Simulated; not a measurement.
# MgO: spectra, masses and deformation potentials

What do the bands imply for light and for carriers? Levels are solved on a fine mesh after the ground state. Runs: cell and atoms relaxed (PAW); reference run (PAW); unstrained (PAW); all lengths changed by -0.5 % (PAW); all lengths changed by +0.5 % (PAW); z strained by -0.5 %, x and y held (PAW); z strained by +0.5 %, x and y held (PAW); equal xy, yz and zx engineering shears of -0.5 % (PAW); equal xy, yz and zx engineering shears of +0.5 % (PAW); atom 1 moved by (0.010, 0.010, 0.010) Å (PAW); atom 1 moved by (-0.010, -0.010, -0.010) Å (PAW).

The COD entry's cell or inner coordinates are ideal or old and differ from later refinements, so a difference from it is no clean test against experiment.

Method: DFT LDA, frozen-core PAW, scalar-relativistic unless said.

**Measured values to compare with.**

“Electronic structure of alkaline earth and post-transition metal oxides”, 2009, arxiv:0908.1581 quotes, for a bulk crystal of MgO: band gap 7.83 eV.

How close the calculation comes is told below.

**1. The structure to begin with**

The structure is cubic, space group Fm-3m (No. 225). Conventional cell: a = 4.217 Å, b = 4.217 Å, c = 4.217 Å, α = 90.00°, β = 90.00°, γ = 90.00°. Mg (site symmetry m-3m) is surrounded by 6 O at 2.11 Å. O (site symmetry m-3m) has 6 Mg at 2.11 Å as nearest neighbours.

As a file:

```
CELL_PARAMETERS angstrom
0.00000 2.10850 2.10850
2.10850 0.00000 2.10850
2.10850 2.10850 0.00000
ATOMIC_POSITIONS crystal
Mg 0.00000 0.00000 0.00000
O 0.50000 0.50000 0.50000
```

Cartesian axes are those of the input's lattice vectors. The structure goes back to a database entry.

**2. Cell and atoms relaxed, PAW**

Contents of input.yaml:

```yaml
crystal:
  lattice:
    - [0.0, 2.1085, 2.1085]
    - [2.1085, 0.0, 2.1085]
    - [2.1085, 2.1085, 0.0]
  atoms:
    - { symbol: Mg, position: [0.0, 0.0, 0.0] }
    - { symbol: O, position: [0.5, 0.5, 0.5] }
kpoints:
  mp_grid: { grid: [14, 14, 14] }
scf:
  occupations: { method: fermi_dirac, width: 0.08 }
hamiltonian:
  xc: lda
  pseudopotentials: { kind: paw }
relax:
  f_tol: 0.002
  max_steps: 80
  cell: {}
output:
  forces: true
  stress: true
```

Run with:

```sh
dft run input.yaml --threads 1 --pin off --max-ram 3072MiB --backend cpu --events-out ev --progress --plain --runs-dir out
```

Output (excerpt; [...] marks lines left out):

```text
[...]
Pseudopotentials: kind: paw
Pseudopotential: Mg, paw, valence charge 10, recommended cutoff 420 eV (normal), Mg.paw
Pseudopotential: O, paw, valence charge 6, recommended cutoff 420 eV (normal), O.paw
Functional definition: SPW92
[...]
Crystal: 2 atoms, lattice volume = 18.748 Å³
Basis set: ecut = 420 eV, 339 PW (Γ)
Bands: 12, of which v1, the nominal top of the filled ones, is band 8 counted from 1 (7 counted from 0)
Symmetry: 48 space group operations
Space group: Fm-3m (ITA 225), of the structure as read, at distance tolerance 2.7e-5 Å
k-points: 104 of 2744
[...]
SCF iter   1: F=—  HF=-2460.066348 eV  |F-HF|=—  |Δ(HF+E_count)|=         —  Δρ=1.72e-2  dr2=4.45e-2  ethr=1.77e-3  ⟨swp⟩=5.2  Hψ=7125  notcnv=0
[...]
relax step   1: F+E_penalty+E_count = -2460.04946038 eV  Δ(F+E_penalty+E_count) = +0.000e0 eV  max|allowed force component| = 8.776e-30 eV/Å  Δτ_max = 0.0000 Å  P = -6.564 GPa  Ω = 18.748 Å³  (6 SCF iters, dr2 threshold 1.00e-7 eV, accepted)
[...]
relax step   3: F+E_penalty+E_count = -2460.06884314 eV  Δ(F+E_penalty+E_count) = -7.087e-3 eV  max|allowed force component| = 4.717e-30 eV/Å  Δτ_max = 0.0000 Å  P = +0.215 GPa  Ω = 17.999 Å³  energy of the carried Pulay correction = +4.032e-3 eV  (6 SCF iters, dr2 threshold 2.00e-7 eV, accepted)
[...]
relax step   4: F+E_penalty+E_count = -2460.06873527 eV  Δ(F+E_penalty+E_count) = +1.079e-4 eV  max|allowed force component| = 2.038e-29 eV/Å  Δτ_max = 0.0000 Å  P = -0.006 GPa  Ω = 18.021 Å³  energy of the carried Pulay correction = +3.909e-3 eV  (6 SCF iters, dr2 threshold 1.15e-7 eV, accepted)
[...]
```

**3. The log goes on: cell and atoms relaxed by PAW**

Output, continued (excerpt; [...] marks lines left out):

```text
SCF iter   1: F=—  HF=-2460.065542 eV  |F-HF|=—  |Δ(HF+E_count)|=         —  Δρ=3.82e-4  dr2=3.83e-6  ethr=5.20e-8  ⟨swp⟩=3.1  Hψ=10425  notcnv=0
[...]
relax step   5: F+E_penalty+E_count = -2460.06554334 eV  Δ(F+E_penalty+E_count) = +3.192e-3 eV  max|allowed force component| = 2.393e-29 eV/Å  Δτ_max = 0.0000 Å  P = -0.335 GPa  Ω = 18.021 Å³  stress off target by 3.35e-1 GPa  SCF on the basis re-selected at this cell (its energy is not [...]
relax step   6: F+E_penalty+E_count = -2460.06575811 eV  Δ(F+E_penalty+E_count) = -2.148e-4 eV  max|allowed force component| = 2.703e-30 eV/Å  Δτ_max = 0.0000 Å  P = -0.003 GPa  Ω = 17.987 Å³  energy of the carried Pulay correction = +1.791e-4 eV  (6 SCF iters, dr2 threshold 2.00e-7 eV, accepted)
[...]
E sigma→0 (E₀):  -2460.065637 eV
Fermi energy:    10.900061 eV
[...]
--- Forces (eV/Å), atoms counted from 1 ---
  atom   1  Mg    -0.00000000     0.00000000    -0.00000000
  atom   2  O      0.00000000    -0.00000000     0.00000000
[...]
--- Stress (GPa, compression-positive) ---
       -0.012265      -0.000000      -0.000000
       -0.000000      -0.012265      -0.000000
       -0.000000      -0.000000      -0.012265
  P = ⅓ Tr σ = -0.0123 GPa (-0.123 kbar)
--- Relaxed structure (5 steps of the walk, 5 accepted, 2 SCFs on fresh bases) ---
  F+E_penalty+E_count = -2460.06563688 eV   max|allowed force component| = 5.276e-30 eV/Å   (the final SCF, on the basis selected at the relaxed cell)
  cell:  # Å, volume = 17.9872 Å³
    - [-1.146458707401508e-34, 2.079592213299719, 2.079592213299719]
    - [2.079592213299719, 2.9318292986153155e-34, 2.079592213299719]
    - [2.079592213299719, 2.079592213299719, 9.428428640557192e-34]
  atoms:
    - { symbol: Mg, position: [-3.0922814003126064e-36, 2.140810200213611e-36, 4.519488200463289e-36] }
    - { symbol: O, position: [0.5, 0.5, 0.5] }
```

It took 9.7 s on 1 thread of Arm Neoverse V1, shared host; peak memory 0.28 GiB.

The steps of the relaxation:

```csv
step,energy from step 1 (eV/cell),largest force component (eV/Å),pressure (GPa),volume (Å³)
1,0.0000,0.0000,-6.56,18.75
2,-0.0123,0.0000,-3.77,18.42
3,-0.0194,0.0000,0.21,18.00
4,-0.0193,0.0000,-0.01,18.02
5,-0.0161,0.0000,-0.33,18.02
6,-0.0163,0.0000,0.00,17.99
7,-0.0162,0.0000,-0.01,17.99
```

Step 1 is the start. Steps 5, 7 repeat the geometry before on a plane-wave basis chosen anew for that cell, so the energy can jump there without any move; the table keeps such jumps.

| input's cell | before | after | change |
| --- | --- | --- | --- |
| a (Å) | 2.982 | 2.941 | -1.4 % |
| b (Å) | 2.982 | 2.941 | -1.4 % |
| c (Å) | 2.982 | 2.941 | -1.4 % |
| volume (Å³/atom) | 9.37 | 8.99 | -4.1 % |

**4. Reference run, fine mesh, PAW**

Contents of input.yaml:

```yaml
crystal:
  lattice:
    - [0.0, 2.0795922133, 2.0795922133]
    - [2.0795922133, 0.0, 2.0795922133]
    - [2.0795922133, 2.0795922133, 0.0]
  atoms:
    - { symbol: Mg, position: [0.0, 0.0, 0.0] }
    - { symbol: O, position: [0.5, 0.5, 0.5] }
kpoints:
  mp_grid: { grid: [10, 10, 10] }
scf:
  occupations: { method: fixed }
hamiltonian:
  xc: lda
  pseudopotentials: { kind: paw }
output:
  forces: true
  stress: true
  eigenvalues: true
  eigenstates:
    nscf_kmesh: { grid: [16, 16, 16] }
    de_dk: true
    e_range: [-9, 15.03455242222]
  optics:
    e_range: [0, 30]
    de: 0.2
    sigma: 0.15
    bands: { spectra_wanted_up_to: 30 }
    nscf_kmesh: { grid: [16, 16, 16] }
checkpoint:
  write: ck
  write_wavefunctions: false
```

Run with:

```sh
dft run input.yaml --threads 1 --pin off --max-ram 3072MiB --backend cpu --events-out ev --progress --plain --runs-dir out
```

Output:

```text
Engine: dft
[... 4 set-up lines as earlier in the session ...]
  exchange = slater_x
  correlation = pw_c
Crystal: 2 atoms, lattice volume = 17.987 Å³
Basis set: ecut = 420 eV, 339 PW (Γ)
Bands: 12, of which v1, the nominal top of the filled ones, is band 8 counted from 1 (7 counted from 0)
[... 1 set-up line as earlier in the session ...]
Space group: Fm-3m (ITA 225), of the structure as read, at distance tolerance 2.6e-5 Å
k-points: 47 of 1000
Non-local potential: Mg, projectors of the file, l = 0: 3, l = 1: 2, l = 2: 1
Non-local potential: O, projectors of the file, l = 0: 2, l = 1: 2, l = 2: 1
PAW form: soft (Blöchl's): semilocal exchange-correlation on the pseudo side does not see the compensation charge
PAW frozen core: Mg, regenerated for the run's functional, and the local potential with it (the file was generated under x = pbe(κ = 0.804, μ = 0.2195149727645171), c = pbe(β = 0.06672455060314922))
PAW frozen core: O, regenerated for the run's functional, and the local potential with it (the file was generated under x = pbe(κ = 0.804, μ = 0.2195149727645171), c = pbe(β = 0.06672455060314922))
PAW one-centre angular grid: Mg, 110 points (default); XC on 64 Gauss nodes
PAW one-centre angular grid: O, 110 points (default); XC on 64 Gauss nodes
Initial density: superposition of atomic densities (neutral atoms: chi_scale 0, normalization atom), corrected by the library's trained network
Initial wavefunctions: pseudopotential atomic-orbital guess
Functional: x = slater, c = lda
SCF iter   1: F=—  HF=-2460.083339 eV  |F-HF|=—  |Δ(HF+E_count)|=         —  Δρ=1.80e-2  dr2=4.59e-2  ethr=1.77e-3  ⟨swp⟩=4.7  Hψ=2968  notcnv=0  defer=80
preconditioner: auto → none  [insulator: Δε(μ)=4.882 eV  Ē_g=18.541 eV  n_scr=8 (ndim 8)  ℏωp=24.8 eV  f_vac=0.000  ε∞_Penn≈2.8]
SCF iter   2: F=—  HF=-2460.068436 eV  |F-HF|=—  |Δ(HF+E_count)|=   1.49e-2  Δρ=8.92e-3  dr2=7.39e-3  ethr=2.87e-4  ⟨swp⟩=2.5  Hψ=1184  notcnv=0  defer=91
SCF iter   3: F=—  HF=-2460.065728 eV  |F-HF|=—  |Δ(HF+E_count)|=   2.71e-3  Δρ=1.95e-3  dr2=3.79e-4  ethr=4.62e-5  ⟨swp⟩=2.0  Hψ=828  notcnv=0  defer=92
SCF iter   4: F=—  HF=-2460.065511 eV  |F-HF|=—  |Δ(HF+E_count)|=   2.17e-4  Δρ=4.19e-4  dr2=1.39e-5  ethr=2.37e-6  ⟨swp⟩=2.1  Hψ=962  notcnv=0  defer=83
SCF iter   5: F=—  HF=-2460.065502 eV  |F-HF|=—  |Δ(HF+E_count)|=   8.77e-6  Δρ=2.54e-5  dr2=7.25e-8  ethr=8.71e-8  ⟨swp⟩=2.0  Hψ=884  notcnv=0
SCF iter   6: F=—  HF=-2460.065505 eV  |F-HF|=—  |Δ(HF+E_count)|=   2.40e-6  Δρ=2.30e-6  dr2=5.06e-10  ethr=4.53e-10  ⟨swp⟩=2.3  Hψ=947  notcnv=0
SCF iter   7: F=-2460.065505 eV  HF=-2460.065505 eV  |F-HF|=9.09e-13  |Δ(HF+E_count)|=  2.73e-11  Δρ=6.84e-8  dr2=4.92e-13  ethr=1.00e-12  ⟨swp⟩=5.1  Hψ=2921  notcnv=0
SCF 1 converged in 7 iterations: F = -2460.065505 eV  dr2 = 4.92e-13
NSCF: frozen V_eff on 145 k-points
Optics k sum: 0 of 145 k-points
[...]
NSCF: frozen V_eff on 145 k-points
output.optics: what the bands over the 26 summed would add to eps1, eps2 and the energy-loss function is held between a lower and an upper bound (5 Lanczos steps). eps1, eps2 and their loss function (loss_summed_bands) are given on every row as the summed bands alone make them. Along an axis, on a row where the two bounds hold the loss function to about 1 % of the greater of itself and 0.5 % of |1/eps|, its cell (loss_completed) is given, with the completed eps1 and eps2 that it is formed of (a cell that is left empty reads nan in the table and null in the record). The two bounds hold it so along every axis on all 151 rows up to 30.000 eV. The run works to bound the rows up to 30.000 eV and no higher ones: a peak of the loss function over that energy may be left empty with no warning. To have the run work for it, set output.optics.bands.spectra_wanted_up_to to a higher energy. perfect_screening_sum, loss_f_sum_n_eff and, beside carriers, perfect_screening_limit are those of loss_summed_bands: over the bounded function the two sums would run over rows that are not all bounded, and lack what the bands left out lay past the top of the energy grid. Bounded is said of the bands left out alone, which are those that the basis at basis.ecutwfc holds: it says nothing of that cutoff, of the k-point mesh, of what the sum inside its cells errs by (eps2_relative_error), of the factors of all_electron_strengths, nor of how far the SCF is converged. The bands left out are taken at the k-points, and what their mean over the points' cells stands off that by is in neither bound: the run's estimate of it, which the test of a row counts in, is 0.02 % of |eps| at the most among the values given; where the mean stood off by over 0.5 % the points' spread read 0.1 to 3 times that
SCF converged after 7 iterations
Free energy (F): -2460.065505 eV
Harris-Foulkes:  -2460.065505 eV  (|F-HF|=9.09e-13)
Internal energy: -2460.065505 eV  (E = F + TS)
E sigma→0 (E₀):  -2460.065505 eV
Fermi energy:    8.240545 eV
--- Per-component energies (eV) ---
  E_band       = -287.656204
  E_kinetic    = 255.767217
  E_local      = -1577.307439  (includes V_loc(G=0)·N_el)
  E_nonlocal   = 145.613540
  E_hartree    = 543.385237
  E_xc         = -104.028688
  E_vxc        = -134.275580  (∫ρ·V_xc dr)
  E_paw        = -417.986430  (= ΣΔE_a)
  E_vpaw       = -64.227069  (= ΣTr[D̂ρ^β])
  E_aug_tail   = 0.002646  (compensation charges beyond the density's cutoff)
  E_ewald      = -1305.758988
  E_core_change = 0.247401  (= ΣΔE_core)
  E_smearing   = -0.000000  (= −TS)
  E_closure    = 0.000000  (closes the sum)
  Σ components = -2460.065505   (vs F -2460.065505, Δ=0.00e0)
--- Forces (eV/Å), atoms counted from 1 ---
  atom   1  Mg    -0.00000000     0.00000000     0.00000000
  atom   2  O      0.00000000    -0.00000000    -0.00000000
  max |Σ_I F_I| component: 1.61e-29 eV/Å
--- Stress (GPa, compression-positive) ---
       -0.011559       0.000000       0.000000
        0.000000      -0.011559       0.000000
       -0.000000      -0.000000      -0.011559
  P = ⅓ Tr σ = -0.0116 GPa (-0.116 kbar)
--- Band table (eV; the first three rows and the last of 47) ---
  k-point 0: bands = ["-63.1137", "-30.5083", "-30.5083", "-30.5083", "-8.9620", "8.2405", "8.2405", "8.2405", "13.2751", "23.9943", "23.9943", "23.9943"]
  k-point 1: bands = ["-63.1126", "-30.5184", "-30.5092", "-30.5092", "-8.8406", "7.5760", "8.1677", "8.1677", "13.8938", "22.7535", "24.2460", "24.2460"]
  k-point 2: bands = ["-63.1098", "-30.5449", "-30.5118", "-30.5118", "-8.5060", "6.2025", "7.9823", "7.9823", "15.0644", "21.2689", "24.7680", "24.7680"]
  k-point 46: bands = ["-63.0987", "-30.5783", "-30.5616", "-30.5453", "-7.1626", "4.7378", "5.5778", "6.4088", "19.2499", "20.2567", "20.5432", "24.4101"]
--- Fermi surface from the table of eigenstates not read: on its mesh, or on one of the eight of every second point, the electrons fill whole bands (an insulator's do; a metal wants a denser output.eigenstates.nscf_kmesh) ---
```

It took 17 s on 1 thread of Arm Neoverse V1, shared host; peak memory 0.65 GiB.

Dielectric function (mesh 16×16×16, lines of 0.15 eV; smoothed further over energy, so single values depart from the program's file; independent particles, no excitons); n, R and the loss function are for light polarised along x:

```csv
E (eV),Re εxx,Im εxx,n,R,loss
1.0,3.31,0.00,1.82,0.084,0.000
2.2,3.39,0.00,1.84,0.088,0.000
3.4,3.57,0.00,1.89,0.095,0.000
4.6,3.96,0.00,1.99,0.110,0.000
5.8,4.38,0.75,2.10,0.129,0.038
7.0,4.46,1.13,2.13,0.137,0.053
8.2,5.12,1.80,2.30,0.166,0.061
9.4,3.61,3.36,2.07,0.179,0.138
10.6,4.67,4.23,2.34,0.218,0.106
11.8,0.34,4.00,1.47,0.259,0.249
13.0,0.73,2.91,1.37,0.189,0.323
14.2,1.79,2.60,1.57,0.139,0.261
15.4,1.61,3.68,1.68,0.199,0.228
16.6,-0.24,2.96,1.17,0.259,0.335
17.8,-0.15,2.23,1.02,0.226,0.446
19.0,-1.02,1.07,0.48,0.441,0.490
20.2,-0.25,0.63,0.46,0.289,1.366
21.4,-0.28,0.97,0.61,0.249,0.948
22.6,0.03,0.48,0.50,0.190,2.080
23.8,0.18,0.34,0.53,0.133,2.322
25.0,0.34,0.27,0.62,0.072,1.455
26.2,0.46,0.23,0.69,0.041,0.873
27.4,0.60,0.20,0.78,0.020,0.512
28.6,0.65,0.25,0.82,0.017,0.522
29.8,0.82,0.27,0.92,0.008,0.364
```

On the fine mesh the gap is 5.035 eV and the least direct gap 5.035 eV.

**5. Reference run, band extrema, PAW**

Contents of input.yaml:

```yaml
crystal:
  lattice:
    - [0.0, 2.0795922133, 2.0795922133]
    - [2.0795922133, 0.0, 2.0795922133]
    - [2.0795922133, 2.0795922133, 0.0]
  atoms:
    - { symbol: Mg, position: [0.0, 0.0, 0.0] }
    - { symbol: O, position: [0.5, 0.5, 0.5] }
kpoints:
  mp_grid: { grid: [10, 10, 10] }
scf:
  occupations: { method: fixed }
hamiltonian:
  xc: lda
  pseudopotentials: { kind: paw }
output:
  eigenstates:
    kpoints:
      - [0.0, 0.0, 0.0]
      - [0.0, 0.001654887, 0.001654887]
      - [0.0, 0.003309774, 0.003309774]
      - [0.0, 0.006619548, 0.006619548]
      - [0.001654887, 0.0, 0.001654887]
      - [0.003309774, 0.0, 0.003309774]
      - [0.006619548, 0.0, 0.006619548]
      - [0.001654887, 0.001654887, 0.0]
      - [0.003309774, 0.003309774, 0.0]
      - [0.006619548, 0.006619548, 0.0]
      - [0.001170182, 0.001170182, 0.002340364]
      - [0.002340364, 0.002340364, 0.004680727]
      - [0.004680727, 0.004680727, 0.009361454]
      - [0.001910899, 0.001910899, 0.001910899]
      - [0.003821798, 0.003821798, 0.003821798]
      - [0.007643595, 0.007643595, 0.007643595]
      - [-0.000675605, -0.000675605, 0.001351209]
      - [-0.001351209, -0.001351209, 0.002702419]
      - [-0.002702419, -0.002702419, 0.005404838]
      - [0.0, 0.0, 0.0]
      - [0.0, 0.001654887, 0.001654887]
      - [0.0, 0.003309774, 0.003309774]
      - [0.0, 0.006619548, 0.006619548]
      - [0.001654887, 0.0, 0.001654887]
      - [0.003309774, 0.0, 0.003309774]
      - [0.006619548, 0.0, 0.006619548]
      - [0.001654887, 0.001654887, 0.0]
      - [0.003309774, 0.003309774, 0.0]
      - [0.006619548, 0.006619548, 0.0]
      - [0.001170182, 0.001170182, 0.002340364]
      - [0.002340364, 0.002340364, 0.004680727]
      - [0.004680727, 0.004680727, 0.009361454]
      - [0.001910899, 0.001910899, 0.001910899]
      - [0.003821798, 0.003821798, 0.003821798]
      - [0.007643595, 0.007643595, 0.007643595]
      - [-0.000675605, -0.000675605, 0.001351209]
      - [-0.001351209, -0.001351209, 0.002702419]
      - [-0.002702419, -0.002702419, 0.005404838]
    de_dk: true
    e_range: [-3, 8.03456209504]
checkpoint:
  read: ck
  post_process_only: true
```

Run with:

```sh
dft run input.yaml --threads 1 --pin off --max-ram 3072MiB --backend cpu --events-out ev --progress --plain --runs-dir out
```

Output (excerpt; [...] marks lines left out):

```text
[...]
[... 4 set-up lines as earlier in the session ...]
[...]
Crystal: 2 atoms, lattice volume = 17.987 Å³
Basis set: ecut = 420 eV, 339 PW (Γ)
Bands: 12, of which v1, the nominal top of the filled ones, is band 8 counted from 1 (7 counted from 0)
[... 2 set-up lines as earlier in the session ...]
k-points: 47 of 1000
[...]
Stability of the state it starts from, as read at its close in the unpolarized treatment: not read negative (Ritz values of 1 − χ₀K, real part plus size of imaginary part, from 1.0 to 1.4, by its mixing steps under the symmetry group of the SCF that read it)
[...]
NSCF: frozen V_eff on 47 k-points
SCF 1: post-processed at a frozen density
NSCF: frozen V_eff on 38 k-points
post-processed at a frozen density (a non-self-consistent diagonalisation pass)
Frozen density: held to its close (this run's Kohn–Sham map moves it by 1.004 times the closing residual that it is held to, a close tighter than 2.5e-8 e/Å³ being held as that figure; up to 4 times is held)
Free energy (F): -2460.065505 eV
[...]
E sigma→0 (E₀):  -2460.065505 eV
Fermi energy:    8.240545 eV
[...]
--- Band table (eV; the first three rows and the last of 47) ---
  k-point 0: bands = ["-63.1137", "-30.5083", "-30.5083", "-30.5083", "-8.9620", "8.2405", "8.2405", "8.2405", "13.2751", "23.9943", "23.9943", "23.9943"]
[...]
```

Run time: 1.1 s. Hardware: 1 thread of Arm Neoverse V1, shared host; peak memory 0.21 GiB.

Band extrema and masses (electron masses, negative for holes; branches count from the edge):

```csv
side,k,valleys,level (eV),direction,branch,mass
conduction,Γ,1,5.035,100,1,0.362
conduction,Γ,1,5.035,010,1,0.362
conduction,Γ,1,5.035,001,1,0.362
conduction,Γ,1,5.035,110,1,0.362
conduction,Γ,1,5.035,111,1,0.362
valence,Γ,1,0.000,100,1,-2.024
valence,Γ,1,0.000,100,2,-2.024
valence,Γ,1,0.000,100,3,-0.397
valence,Γ,1,0.000,010,1,-2.024
valence,Γ,1,0.000,010,2,-2.024
valence,Γ,1,0.000,010,3,-0.397
valence,Γ,1,0.000,001,1,-2.024
valence,Γ,1,0.000,001,2,-2.024
valence,Γ,1,0.000,001,3,-0.397
valence,Γ,1,0.000,110,1,-5.225
valence,Γ,1,0.000,110,2,-2.024
valence,Γ,1,0.000,110,3,-0.354
valence,Γ,1,0.000,111,1,-3.421
valence,Γ,1,0.000,111,2,-3.421
valence,Γ,1,0.000,111,3,-0.342
```

**6. Unstrained, PAW**

Contents of input.yaml:

```yaml
crystal:
  lattice:
    - [0.0, 2.0795922133, 2.0795922133]
    - [2.0795922133, 0.0, 2.0795922133]
    - [2.0795922133, 2.0795922133, 0.0]
  atoms:
    - { symbol: Mg, position: [0.0, 0.0, 0.0] }
    - { symbol: O, position: [0.5, 0.5, 0.5] }
kpoints:
  mp_grid: { grid: [10, 10, 10] }
scf:
  occupations: { method: fixed }
  convergence: { dr2_threshold: 1.0e-10 }
hamiltonian:
  xc: lda
  pseudopotentials: { kind: paw }
output:
  forces: true
  stress: true
  eigenstates:
    kpoints:
      - [0.0, 0.0, 0.0]
      - [-0.5, 0.0, -0.5]
      - [0.0, -0.5, -0.5]
      - [-0.5, -0.5, 0.0]
      - [-0.5, 0.0, 0.0]
      - [0.0, -0.5, 0.0]
      - [0.0, 0.0, -0.5]
      - [-0.5, -0.5, -0.5]
  eigenvalues: true
```

Run with:

```sh
dft run input.yaml --threads 1 --pin off --max-ram 3072MiB --backend cpu --events-out ev --progress --plain --runs-dir out
```

Output (excerpt; [...] marks lines left out):

```text
[...]
[... 4 set-up lines as earlier in the session ...]
[...]
Crystal: 2 atoms, lattice volume = 17.987 Å³
Basis set: ecut = 420 eV, 339 PW (Γ)
Bands: 12, of which v1, the nominal top of the filled ones, is band 8 counted from 1 (7 counted from 0)
[... 2 set-up lines as earlier in the session ...]
k-points: 47 of 1000
[...]
SCF iter   1: F=—  HF=-2460.083339 eV  |F-HF|=—  |Δ(HF+E_count)|=         —  Δρ=1.80e-2  dr2=4.59e-2  ethr=1.77e-3  ⟨swp⟩=4.7  Hψ=2968  notcnv=0  defer=80
[...]
SCF iter   7: F=-2460.065505 eV  HF=-2460.065505 eV  |F-HF|=4.55e-13  |Δ(HF+E_count)|=  2.73e-11  Δρ=6.84e-8  dr2=4.92e-13  ethr=1.00e-12  ⟨swp⟩=4.7  Hψ=2035  notcnv=0
[...]
NSCF: frozen V_eff on 8 k-points
SCF converged after 7 iterations
Free energy (F): -2460.065505 eV
[...]
E sigma→0 (E₀):  -2460.065505 eV
Fermi energy:    8.240545 eV
[...]
--- Forces (eV/Å), atoms counted from 1 ---
  atom   1  Mg    -0.00000000     0.00000000     0.00000000
  atom   2  O      0.00000000     0.00000000    -0.00000000
[...]
--- Stress (GPa, compression-positive) ---
       -0.011559       0.000000       0.000000
       -0.000000      -0.011559      -0.000000
        0.000000       0.000000      -0.011559
  P = ⅓ Tr σ = -0.0116 GPa (-0.116 kbar)
--- Band table (eV; the first three rows and the last of 47) ---
  k-point 0: bands = ["-63.1137", "-30.5083", "-30.5083", "-30.5083", "-8.9620", "8.2405", "8.2405", "8.2405", "13.2751", "23.9943", "23.9943", "23.9943"]
[...]
```

Run time: 1.2 s. Hardware: 1 thread of Arm Neoverse V1, shared host; peak memory 0.24 GiB.

Gap on the 10×10×10 mesh: 5.0346 eV.

(Part 1 of 2 ends here.)
